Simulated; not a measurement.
# SnO2: a O vacancy

Aim: put a O vacancy into a supercell of SnO2, relax it, and see where its spin, its levels and any extra charge sit.

Computed with an electronic-structure code (DFT PBE, scalar-relativistic, plane waves, PAW, unless a step's input says otherwise).

## Step 1: Starting point

The structure is tetragonal, space group P4_2/mnm (No. 136). Conventional cell: a = 4.738 Å, b = 4.738 Å, c = 3.186 Å, α = 90.00°, β = 90.00°, γ = 90.00°. Sn (site symmetry mmm) is surrounded by 6 O at 2.05 to 2.06 Å. O (site symmetry m2m) is surrounded by 3 Sn at 2.05 to 2.06 Å.

Structure file:

```
CELL_PARAMETERS angstrom
-4.73800 -4.73800 3.18650
-4.73800 4.73800 3.18650
-9.47600 0.00000 -6.37300
ATOMIC_POSITIONS crystal
Sn 0.00000 0.00000 0.00000
Sn 0.25000 0.25000 0.75000
Sn 0.50000 0.50000 0.00000
Sn 0.50000 0.50000 0.50000
Sn 0.75000 0.75000 0.25000
Sn 0.75000 0.75000 0.75000
Sn 0.00000 0.00000 0.50000
Sn 0.25000 0.25000 0.25000
Sn 0.75000 0.25000 0.75000
Sn 0.00000 0.50000 0.50000
Sn 0.25000 0.75000 0.75000
Sn 0.25000 0.75000 0.25000
Sn 0.50000 0.00000 0.00000
Sn 0.50000 0.00000 0.50000
Sn 0.75000 0.25000 0.25000
Sn 0.00000 0.50000 0.00000
O 0.76967 0.07677 0.92322
O 0.01968 0.32677 0.67322
O 0.26967 0.57678 0.92322
O 0.26967 0.57678 0.42322
O 0.51967 0.82678 0.17322
O 0.51967 0.82678 0.67322
O 0.76967 0.07677 0.42322
O 0.01968 0.32678 0.17322
O 0.67322 0.48033 0.82678
O 0.92322 0.73033 0.57678
O 0.17322 0.98033 0.82678
O 0.17322 0.98033 0.32678
O 0.42323 0.23033 0.07678
O 0.42323 0.23033 0.57678
O 0.67322 0.48033 0.32678
O 0.92322 0.73033 0.07678
O 0.48033 0.17322 0.82678
O 0.73033 0.42323 0.57678
O 0.98033 0.67322 0.82678
O 0.98033 0.67322 0.32678
O 0.23033 0.92322 0.07678
O 0.23033 0.92322 0.57678
O 0.48033 0.17322 0.32678
O 0.73033 0.42322 0.07678
O 0.82678 0.01968 0.67322
O 0.07677 0.26967 0.42322
O 0.32677 0.51967 0.67322
O 0.32677 0.51967 0.17322
O 0.57678 0.76967 0.92322
O 0.57678 0.76967 0.42322
O 0.82678 0.01968 0.17322
O 0.07677 0.26967 0.92322
```

The runs take a perfect supercell of 48 atoms; the defect goes to fractional position (0.770, 0.077, 0.923).

## Step 2: The perfect supercell

Input file input.yaml:

```yaml
crystal:
  lattice:
    - [-4.738, -4.738, 3.1865]
    - [-4.738, 4.738, 3.1865]
    - [-9.476, 0.0, -6.373]
  atoms:
    - { symbol: Sn, position: [0.0, 0.0, 0.0] }
    - { symbol: Sn, position: [0.25, 0.25, 0.75] }
    - { symbol: Sn, position: [0.5, 0.5, 0.0] }
    - { symbol: Sn, position: [0.5, 0.5, 0.5] }
    - { symbol: Sn, position: [0.75, 0.75, 0.25] }
    - { symbol: Sn, position: [0.75, 0.75, 0.75] }
    - { symbol: Sn, position: [0.0, 0.0, 0.5] }
    - { symbol: Sn, position: [0.25, 0.25, 0.25] }
    - { symbol: Sn, position: [0.75, 0.25, 0.75] }
    - { symbol: Sn, position: [0.0, 0.5, 0.5] }
    - { symbol: Sn, position: [0.25, 0.75, 0.75] }
    - { symbol: Sn, position: [0.25, 0.75, 0.25] }
    - { symbol: Sn, position: [0.5, 0.0, 0.0] }
    - { symbol: Sn, position: [0.5, 0.0, 0.5] }
    - { symbol: Sn, position: [0.75, 0.25, 0.25] }
    - { symbol: Sn, position: [0.0, 0.5, 0.0] }
    - { symbol: O, position: [0.769675, 0.076775, 0.923225] }
    - { symbol: O, position: [0.019675, 0.326775, 0.673225] }
    - { symbol: O, position: [0.269675, 0.576775, 0.923225] }
    - { symbol: O, position: [0.269675, 0.576775, 0.423225] }
    - { symbol: O, position: [0.519675, 0.826775, 0.173225] }
    - { symbol: O, position: [0.519675, 0.826775, 0.673225] }
    - { symbol: O, position: [0.769675, 0.076775, 0.423225] }
    - { symbol: O, position: [0.019675, 0.326775, 0.173225] }
    - { symbol: O, position: [0.673225, 0.480325, 0.826775] }
    - { symbol: O, position: [0.923225, 0.730325, 0.576775] }
    - { symbol: O, position: [0.173225, 0.980325, 0.826775] }
    - { symbol: O, position: [0.173225, 0.980325, 0.326775] }
    - { symbol: O, position: [0.423225, 0.230325, 0.076775] }
    - { symbol: O, position: [0.423225, 0.230325, 0.576775] }
    - { symbol: O, position: [0.673225, 0.480325, 0.326775] }
    - { symbol: O, position: [0.923225, 0.730325, 0.076775] }
    - { symbol: O, position: [0.480325, 0.173225, 0.826775] }
    - { symbol: O, position: [0.730325, 0.423225, 0.576775] }
    - { symbol: O, position: [0.980325, 0.673225, 0.826775] }
    - { symbol: O, position: [0.980325, 0.673225, 0.326775] }
    - { symbol: O, position: [0.230325, 0.923225, 0.076775] }
    - { symbol: O, position: [0.230325, 0.923225, 0.576775] }
    - { symbol: O, position: [0.480325, 0.173225, 0.326775] }
    - { symbol: O, position: [0.730325, 0.423225, 0.076775] }
    - { symbol: O, position: [0.826775, 0.019675, 0.673225] }
    - { symbol: O, position: [0.076775, 0.269675, 0.423225] }
    - { symbol: O, position: [0.326775, 0.519675, 0.673225] }
    - { symbol: O, position: [0.326775, 0.519675, 0.173225] }
    - { symbol: O, position: [0.576775, 0.769675, 0.923225] }
    - { symbol: O, position: [0.576775, 0.769675, 0.423225] }
    - { symbol: O, position: [0.826775, 0.019675, 0.173225] }
    - { symbol: O, position: [0.076775, 0.269675, 0.923225] }
basis:
  ecutwfc: 420
  fft_grid_basis: typed
kpoints:
  mp_grid: { grid: [2, 2, 1] }
hamiltonian:
  xc: pbe
  pseudopotentials: { kind: paw }
scf:
  occupations: { method: gaussian, width: 0.05 }
output:
  forces: true
  stress: false
  eigenvalues: true
  bader: false
  write_density: true
  volumetric_format: npy
```

On the command line:

```
$ dft run input.yaml --threads 4 --pin off --max-ram 10240MiB --backend cpu --events-out ev --progress --plain --runs-dir out
```

The log of the run, cut to the lines that bear on the results:

```text
Warning: RAYON_NUM_THREADS=4 ignored (pool sized by the plan → 4); use --threads N
[...]
Pseudopotentials: kind: paw
Pseudopotential: Sn, paw, valence charge 14, recommended cutoff 420 eV (normal), Sn.paw
Pseudopotential: O, paw, valence charge 6, recommended cutoff 420 eV (normal), O.paw
Functional definition: PBE
[...]
Crystal: 48 atoms, lattice volume = 572.261 Å³
Basis set: ecut = 420 eV, 11203 PW (Γ), exchange–correlation on 100×100×160 points (8 copies of the dense FFT grid, shifted against one another)
Bands: 256, of which v1, the nominal top of the filled ones, is band 208 counted from 1 (207 counted from 0)
Symmetry: 32 space group operations
[...]
SCF iter   7: F=-114542.571076 eV  HF=-114542.571076 eV  |F-HF|=1.83e-9  |Δ(HF+E_count)|=   1.86e-8  Δρ=8.59e-7  dr2=3.95e-9  ethr=2.40e-11  ⟨swp⟩=11.0  Hψ=3004  notcnv=0
[...]
SCF converged after 7 iterations
Free energy (F): -114542.571076 eV
[...]
E sigma→0 (E₀):  -114542.571076 eV
Fermi energy:    10.170742 eV
[...]
--- Forces (eV/Å), atoms counted from 1 ---
  atom   1  Sn     0.00000000    -0.00000000    -0.00000000
  atom   2  Sn     0.00000000    -0.00000000     0.00000000
  atom   3  Sn     0.00000000    -0.00000000    -0.00000000
  atom   4  Sn     0.00000000    -0.00000000    -0.00000000
  atom   5  Sn     0.00000000     0.00000000    -0.00000000
  atom   6  Sn     0.00000000     0.00000000    -0.00000000
  atom   7  Sn     0.00000000     0.00000000    -0.00000000
  atom   8  Sn     0.00000000     0.00000000    -0.00000000
[...]
--- Band table (eV) ---
[...]
```

Wall time 6 s (4 threads of Arm Neoverse V2, shared host); peak memory 2.1 GiB.

## Step 3: Relaxing the defect cell


Input file input.yaml:

```yaml
crystal:
  lattice:
    - [-4.738, -4.738, 3.1865]
    - [-4.738, 4.738, 3.1865]
    - [-9.476, 0.0, -6.373]
  atoms:
    - { symbol: Sn, position: [0.0070821223, 0.0007831006, 0.0011872376], spin: 0.5 }
    - { symbol: Sn, position: [0.25, 0.25, 0.75] }
    - { symbol: Sn, position: [0.5, 0.5, 0.0] }
    - { symbol: Sn, position: [0.5, 0.5, 0.5] }
    - { symbol: Sn, position: [0.75, 0.75, 0.25] }
    - { symbol: Sn, position: [0.75, 0.75, 0.75] }
    - { symbol: Sn, position: [0.0, 0.0, 0.5] }
    - { symbol: Sn, position: [0.25, 0.25, 0.25] }
    - { symbol: Sn, position: [0.743827706, 0.2452800972, 0.7543419041], spin: 0.5 }
    - { symbol: Sn, position: [0.0, 0.5, 0.5] }
    - { symbol: Sn, position: [0.25, 0.75, 0.75] }
    - { symbol: Sn, position: [0.25, 0.75, 0.25] }
    - { symbol: Sn, position: [0.5015917846, 0.0020405814, -9.28746e-05], spin: 0.5 }
    - { symbol: Sn, position: [0.5, 0.0, 0.5] }
    - { symbol: Sn, position: [0.75, 0.25, 0.25] }
    - { symbol: Sn, position: [0.0, 0.5, 0.0] }
    - { symbol: O, position: [0.0285769433, 0.3252284882, 0.6646759323] }
    - { symbol: O, position: [0.269675, 0.576775, 0.923225] }
    - { symbol: O, position: [0.269675, 0.576775, 0.423225] }
    - { symbol: O, position: [0.5175308865, 0.8256261602, 0.173144318] }
    - { symbol: O, position: [0.519675, 0.826775, 0.673225] }
    - { symbol: O, position: [0.769675, 0.076775, 0.423225] }
    - { symbol: O, position: [0.019675, 0.326775, 0.173225] }
    - { symbol: O, position: [0.6718723739, 0.4738046868, 0.8301093137] }
    - { symbol: O, position: [0.923225, 0.730325, 0.576775] }
    - { symbol: O, position: [0.1722165706, 0.9819324004, 0.8268691811] }
    - { symbol: O, position: [0.173225, 0.980325, 0.326775] }
    - { symbol: O, position: [0.4230950438, 0.226722816, 0.0797599021] }
    - { symbol: O, position: [0.423225, 0.230325, 0.576775] }
    - { symbol: O, position: [0.673225, 0.480325, 0.326775] }
    - { symbol: O, position: [0.9266977254, 0.7376507463, 0.0717734305] }
    - { symbol: O, position: [0.4866610044, 0.1789065962, 0.825299007], spin: 0.5 }
    - { symbol: O, position: [0.730325, 0.423225, 0.576775] }
    - { symbol: O, position: [0.980325, 0.673225, 0.826775] }
    - { symbol: O, position: [0.980325, 0.673225, 0.326775] }
    - { symbol: O, position: [0.230325, 0.923225, 0.076775] }
    - { symbol: O, position: [0.230325, 0.923225, 0.576775] }
    - { symbol: O, position: [0.480325, 0.173225, 0.326775] }
    - { symbol: O, position: [0.730325, 0.423225, 0.076775] }
    - { symbol: O, position: [0.8291262653, 0.0214984867, 0.6719503742] }
    - { symbol: O, position: [0.076775, 0.269675, 0.423225] }
    - { symbol: O, position: [0.326775, 0.519675, 0.673225] }
    - { symbol: O, position: [0.326775, 0.519675, 0.173225] }
    - { symbol: O, position: [0.5694967021, 0.7697835665, 0.9206221737] }
    - { symbol: O, position: [0.576775, 0.769675, 0.423225] }
    - { symbol: O, position: [0.8377538228, 0.0156734752, 0.1701191933] }
    - { symbol: O, position: [0.0811333976, 0.2629212611, 0.9263823854] }
magnetization:
  spin_polarized: true
basis:
  ecutwfc: 420
  fft_grid_basis: typed
kpoints:
  mp_grid: { grid: [2, 2, 1] }
hamiltonian:
  xc: pbe
  pseudopotentials: { kind: paw }
scf:
  occupations: { method: gaussian, width: 0.05 }
output:
  forces: true
  stress: false
  eigenvalues: false
  bader: false
  write_density: false
  volumetric_format: npy
  populations: true
relax:
  adjacent_minimum: "off"
  max_steps: 30
  f_tol: 0.05
```

On the command line:

```
$ dft run input.yaml --threads 4 --pin off --max-ram 10240MiB --backend cpu --events-out ev --progress --plain --runs-dir out
```

The log of the run:

```text
settings of this run that can trade accuracy for cost: output.eigenvalues: false. Do not mix this run's numbers with those of runs without the same settings; the input reference describes each key
Warning: RAYON_NUM_THREADS=4 ignored (pool sized by the plan → 4); use --threads N
Engine: dft, aarch64-unknown-linux-gnu
Pseudopotentials: kind: paw
Pseudopotential: Sn, paw, valence charge 14, recommended cutoff 420 eV (normal), Sn.paw
Pseudopotential: O, paw, valence charge 6, recommended cutoff 420 eV (normal), O.paw
Functional definition: PBE
  parameter kappa = 0.804
  parameter beta = 0.06672455060314922
  exchange = pbe_x(kappa = kappa, mu = beta*pi^2/3)
  correlation = pbe_c(beta = beta)
Crystal: 47 atoms, lattice volume = 572.261 Å³
Basis set: ecut = 420 eV, 11203 PW (Γ), exchange–correlation on 100×100×160 points (8 copies of the dense FFT grid, shifted against one another)
Bands: 253, of which v1, the nominal top of the filled ones, is band 205 counted from 1 (204 counted from 0)
Symmetry: 1 space group operations
Space group: P1 (ITA 1), of the structure as read, at distance tolerance 8.3e-5 Å
Magnetic group: BNS 1.1 (UNI 1), of the structure as read, at distance tolerance 8.3e-5 Å
k-points: 4
Non-local potential: Sn, projectors of the file, l = 0: 2, l = 1: 2, l = 2: 2, l = 3: 2
Non-local potential: O, projectors of the file, l = 0: 2, l = 1: 2, l = 2: 1
PAW form: soft (Blöchl's): semilocal exchange-correlation on the pseudo side does not see the compensation charge
PAW one-centre angular grid: Sn, 590 points (default); XC on 64 Gauss nodes
PAW one-centre angular grid: O, 110 points (default); XC on 64 Gauss nodes
Initial density: superposition of atomic densities (chi_scale 0.1, normalization cell, long waves kept (reshape's long-wave potential 0.32 eV rms))
Starting moments: Σ|m| = 2 μB on 4 of 47 sites
Initial wavefunctions: pseudopotential atomic-orbital guess
Functional: x = pbe(κ = 0.804, μ = 0.2195149727645171), c = pbe(β = 0.06672455060314922)
SCF iter   1: F=—  HF=-113981.696738 eV  |F-HF|=—  |Δ(HF+E_count)|=         —  Δρ=4.77e-2 (↑4.24e-2 ↓4.77e-2)  dr2=3.27e1  dr2_m=6.67e-1  M=0.000 μB ∫|m|=0.214 μB  β_m=0.30  ethr=3.10e-3  ⟨swp⟩=5.2  Hψ=7795  notcnv=0  defer=111
preconditioner: auto → Resta (q_TF=auto, 2.581 Å⁻¹)  ε∞=3.4  [insulator: Δε(μ)=1.287 eV  Ē_g=20.126 eV  σ=0.050 eV  W_gap=1.00  n_scr=150 (ndim 8)  ℏωp=31.4 eV  f_vac=0.000  D(μ)=0.00/eV (n_scr^D=0)  ε∞_Penn≈3.4]
spin=Collinear: Resta preconditioning applied to the charge; magnetization (m = ρ↑ − ρ↓) channel mixes plain (no charge-response kernel on spin).
SCF iter   2: F=—  HF=-113975.859637 eV  |F-HF|=—  |Δ(HF+E_count)|=    5.84e0  Δρ=3.03e-2 (↑2.68e-2 ↓3.03e-2)  dr2=1.14e1  dr2_m=3.36e-1  M=0.000 μB ∫|m|=0.190 μB  β_m=0.30  ethr=3.10e-3  ⟨swp⟩=2.5  Hψ=2993  notcnv=0  defer=336
SCF iter   3: F=—  HF=-113973.534648 eV  |F-HF|=—  |Δ(HF+E_count)|=    2.32e0  Δρ=1.43e-2 (↑1.32e-2 ↓1.43e-2)  dr2=1.67e0  dr2_m=1.73e-1  M=0.000 μB ∫|m|=0.145 μB  β_m=0.30  ethr=2.79e-3  ⟨swp⟩=2.2  Hψ=2490  notcnv=0  defer=336
SCF iter   4: F=—  HF=-113973.322992 eV  |F-HF|=—  |Δ(HF+E_count)|=   2.12e-1  Δρ=4.80e-3 (↑4.80e-3 ↓4.48e-3)  dr2=7.36e-2  dr2_m=8.85e-2  M=0.000 μB ∫|m|=0.104 μB  β_m=0.30  ethr=4.07e-4  ⟨swp⟩=3.1  Hψ=4021  notcnv=0  defer=334
SCF iter   5: F=—  HF=-113973.351438 eV  |F-HF|=—  |Δ(HF+E_count)|=   2.84e-2  Δρ=3.51e-3 (↑3.51e-3 ↓3.20e-3)  dr2=3.73e-2  dr2_m=4.59e-2  M=0.000 μB ∫|m|=0.082 μB  β_m=0.30  ethr=1.80e-5  ⟨swp⟩=1.0  Hψ=1690  notcnv=0  defer=334
SCF iter   6: F=—  HF=-113973.389726 eV  |F-HF|=—  |Δ(HF+E_count)|=   3.83e-2  Δρ=2.19e-3 (↑2.19e-3 ↓2.18e-3)  dr2=2.93e-3  dr2_m=2.40e-2  M=0.000 μB ∫|m|=0.063 μB  β_m=0.30  ethr=9.10e-6  ⟨swp⟩=2.0  Hψ=3350  notcnv=0  defer=334
SCF iter   7: F=—  HF=-113973.392830 eV  |F-HF|=—  |Δ(HF+E_count)|=   3.10e-3  Δρ=1.59e-3 (↑1.54e-3 ↓1.59e-3)  dr2=5.50e-4  dr2_m=1.27e-2  M=0.000 μB ∫|m|=0.049 μB  β_m=0.30  ethr=7.15e-7  ⟨swp⟩=2.0  Hψ=3356  notcnv=0  defer=334
Mixer restart at iter 7: flushing history
[... 108 lines left out ...]
    - { symbol: O, position: [0.018850613210119438, 0.33002977783970927, 0.674693188172313] }
    - { symbol: O, position: [0.2678499780658294, 0.5820990933233008, 0.9253098711404741] }
    - { symbol: O, position: [0.2703573491029655, 0.579740151702772, 0.42494026718980626] }
    - { symbol: O, position: [0.5234427813976414, 0.8292772433215725, 0.1763065608402999] }
    - { symbol: O, position: [0.5169746645567737, 0.83075630022062, 0.6764252521090565] }
    - { symbol: O, position: [0.7711077126231656, 0.07773021357649659, 0.4237669155032115] }
    - { symbol: O, position: [0.02163565580948651, 0.3298988790494057, 0.17328144793206318] }
    - { symbol: O, position: [0.6689085877345693, 0.4765240664240913, 0.8278479765219073] }
    - { symbol: O, position: [0.9183564381165663, 0.7299416922654096, 0.573269203886243] }
    - { symbol: O, position: [0.15546485150182038, 0.9814895858650827, 0.8230220256666265] }
    - { symbol: O, position: [0.17027695309411417, 0.9816603555690886, 0.32451363407727996] }
    - { symbol: O, position: [0.4255818702628935, 0.2327962568234719, 0.07557689610884927] }
    - { symbol: O, position: [0.41940111585179446, 0.22940284237087827, 0.5740817150586218] }
    - { symbol: O, position: [0.6737212402689544, 0.479648045499092, 0.3266458464848562] }
    - { symbol: O, position: [0.9167707702969131, 0.7348920150929511, 0.07235500284537855] }
    - { symbol: O, position: [0.47431605591950365, 0.16959014438651804, 0.8248672648519019] }
    - { symbol: O, position: [0.7300030111380534, 0.41436498173399744, 0.579554947680803] }
    - { symbol: O, position: [0.9805495639349444, 0.6653951300076311, 0.8237542982887889] }
    - { symbol: O, position: [0.9823730081007969, 0.6725898510691593, 0.32349238704150596] }
    - { symbol: O, position: [0.24357043518251537, 0.9240624480916549, 0.0717745083925535] }
    - { symbol: O, position: [0.2303931947792852, 0.9197196393546823, 0.5743707668707269] }
    - { symbol: O, position: [0.48163729337912436, 0.16957285191906762, 0.32490203419534447] }
    - { symbol: O, position: [0.7291874140827916, 0.42343713189397847, 0.07660189991344657] }
    - { symbol: O, position: [0.8310018005093945, 0.014585536452277142, 0.676493386287592] }
    - { symbol: O, position: [0.0792070616964463, 0.26994615952010403, 0.42394078075026037] }
    - { symbol: O, position: [0.32883958070052344, 0.5193944588367978, 0.674542554563275] }
    - { symbol: O, position: [0.3282019058056209, 0.5218916880933451, 0.17543898687066295] }
    - { symbol: O, position: [0.5854559743759868, 0.769720548193946, 0.9237156370453525] }
    - { symbol: O, position: [0.5823111854989782, 0.7680303443251156, 0.42646845950462053] }
    - { symbol: O, position: [0.8269203252276074, 0.023774565247705715, 0.1706326245023987] }
    - { symbol: O, position: [0.06845486069433898, 0.2708506852094566, 0.9228832098358588] }
--- Löwdin populations: 47 sites ---
  site symbol       q [e]    m [muB]
     0     Sn     12.4048    -0.0000
     1     Sn     12.2693     0.0000
     2     Sn     12.2602     0.0000
     3     Sn     12.2594    -0.0000
     4     Sn     12.2558    -0.0000
     5     Sn     12.2581    -0.0000
     6     Sn     12.2572    -0.0000
     7     Sn     12.2569     0.0000
     8     Sn     12.5307    -0.0000
     9     Sn     12.2629    -0.0000
    10     Sn     12.2545     0.0000
    11     Sn     12.2654     0.0000
    12     Sn     12.5976     0.0000
    13     Sn     12.2538     0.0000
    14     Sn     12.2562    -0.0000
    15     Sn     12.2560    -0.0000
    16      O      6.8008    -0.0000
    17      O      6.8107    -0.0000
    18      O      6.8102    -0.0000
    19      O      6.8000     0.0000
    20      O      6.8086    -0.0000
    21      O      6.8065     0.0000
    22      O      6.8094     0.0000
    23      O      6.8041    -0.0000
    24      O      6.8072    -0.0000
    25      O      6.7988    -0.0000
    26      O      6.8097     0.0000
    27      O      6.8047     0.0000
    28      O      6.8089     0.0000
    29      O      6.8104     0.0000
    30      O      6.7998     0.0000
    31      O      6.8068     0.0000
    32      O      6.8089     0.0000
    33      O      6.8120     0.0000
    34      O      6.8082     0.0000
    35      O      6.8118    -0.0000
    36      O      6.8097     0.0000
    37      O      6.8097    -0.0000
    38      O      6.8128    -0.0000
    39      O      6.8015    -0.0000
    40      O      6.8082    -0.0000
    41      O      6.8106     0.0000
    42      O      6.8094     0.0000
    43      O      6.8053     0.0000
    44      O      6.8093     0.0000
    45      O      6.7977     0.0000
    46      O      6.8009    -0.0000
  spilling = 0.005095 (of n_electrons = 410.000000)
settings of this run that can trade accuracy for cost: output.eigenvalues: false. Do not mix this run's numbers with those of runs without the same settings; the input reference describes each key
```

Wall time 2.3 min (4 threads of Arm Neoverse V2, shared host); peak memory 3 GiB.

```csv
step,energy from step 1 (eV),largest force component (eV/Å)
1,0.000,2.055
2,-0.522,0.635
3,-0.593,0.120
4,-0.598,0.075
5,-0.600,0.068
6,-0.602,0.041
7,-0.605,0.042
```

(Continued in part 2 of 4.)
